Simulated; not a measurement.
# ZrGe2: the cost of one run

Method: DFT PBE, scalar-relativistic, plane waves, PAW, unless a step names another level.

1 further run of the same task is left out (set aside as unsound or not needed).

## Step 1: Starting point

Symmetry: Cmcm, No. 63, orthorhombic system. Conventional cell: a = 3.846 Å, b = 15.146 Å, c = 3.808 Å, α = 90.00°, β = 90.00°, γ = 90.00°. Zr (site symmetry m2m) has 10 Ge at 2.79 to 3.14 Å as nearest neighbours. Around Ge (site symmetry m2m) lie 4 Ge at 2.71 Å and 4 Zr at 2.91 to 2.92 Å. Around Ge (site symmetry m2m) lie 2 Ge at 2.62 Å and 4 Zr at 2.79 Å.

As a file:

```cif
data_structure
_symmetry_space_group_name_H-M 'Cmcm'
_symmetry_Int_Tables_number 63
_cell_length_a 3.8463
_cell_length_b 15.1459
_cell_length_c 3.8078
_cell_angle_alpha 90.000
_cell_angle_beta 90.000
_cell_angle_gamma 90.000
_cell_volume 221.83
loop_
_atom_site_label
_atom_site_type_symbol
_atom_site_symmetry_multiplicity
_atom_site_Wyckoff_symbol
_atom_site_fract_x
_atom_site_fract_y
_atom_site_fract_z
_atom_site_occupancy
Zr1 Zr 4 c 0.00000 0.10476 0.25000 1
Ge1 Ge 4 c 0.50000 0.24978 0.25000 1
Ge2 Ge 4 c 0.00000 0.44047 0.25000 1
```

At a tolerance of 0.05 Å it has space group Cmcm (No. 63); it has 18.49 Å³/atom, an uncorrected energy of -0.61 eV/atom over the elements.

## Step 2: Static run: bands, density of states and charges

File input.yaml:

```yaml
crystal:
  lattice:
    - [1.9231329336, -7.572954958, 0.0]
    - [1.9231329336, 7.572954958, 0.0]
    - [0.0, 0.0, 3.8078456516]
  atoms:
    - { symbol: Zr, position: [0.8952398296, 0.1047601704, 0.75] }
    - { symbol: Zr, position: [0.1047601704, 0.8952398296, 0.25] }
    - { symbol: Ge, position: [0.2502172389, 0.7497827611, 0.75] }
    - { symbol: Ge, position: [0.7497827611, 0.2502172389, 0.25] }
    - { symbol: Ge, position: [0.5595303097, 0.4404696903, 0.75] }
    - { symbol: Ge, position: [0.4404696903, 0.5595303097, 0.25] }
basis:
  ecutwfc: 420
kpoints:
  mp_grid: { grid: [10, 10, 10] }
  band_path:
    path:
      - [[0.0, 0.0, 0.0], [-0.5, 0.5, 0.0], [-0.26612233, 0.73387767, 0.0]]
      - [[0.26612233, 0.26612233, 0.0], [0.0, 0.0, 0.0], [0.0, 0.0, 0.5], [0.26612233, 0.26612233, 0.5]]
      - [[-0.26612233, 0.73387767, 0.5], [-0.5, 0.5, 0.5], [-0.5, 0.5, 0.0]]
      - [[0.0, 0.0, 0.0], [0.0, 0.5, 0.0], [0.0, 0.5, 0.5], [0.0, 0.0, 0.5], [-0.5, 0.5, 0.5]]
    npoints: 14
hamiltonian:
  xc: pbe
scf:
  occupations: { method: gaussian, width: 0.1 }
  n_extra_bands: 15
output:
  forces: true
  stress: true
  eigenvalues: true
  populations: true
  dos: { projected: true, de: 0.02, nscf_kmesh: { grid: [12, 12, 12] } }
  bader: true
  write_density: true
  write_potential: true
  elf: true
  volumetric_format: npy
```

The run is started by

```console
$ dft run input.yaml --threads 1 --pin off --max-ram 2560MiB --backend cpu --events-out ev --progress --plain --runs-dir out
```

Q: Estimate wall time and peak memory on 1 thread of Intel Xeon at 2.50GHz (Skylake/Cascade Lake), shared host.

About 9.6 min, with a peak of 1.4 GiB.
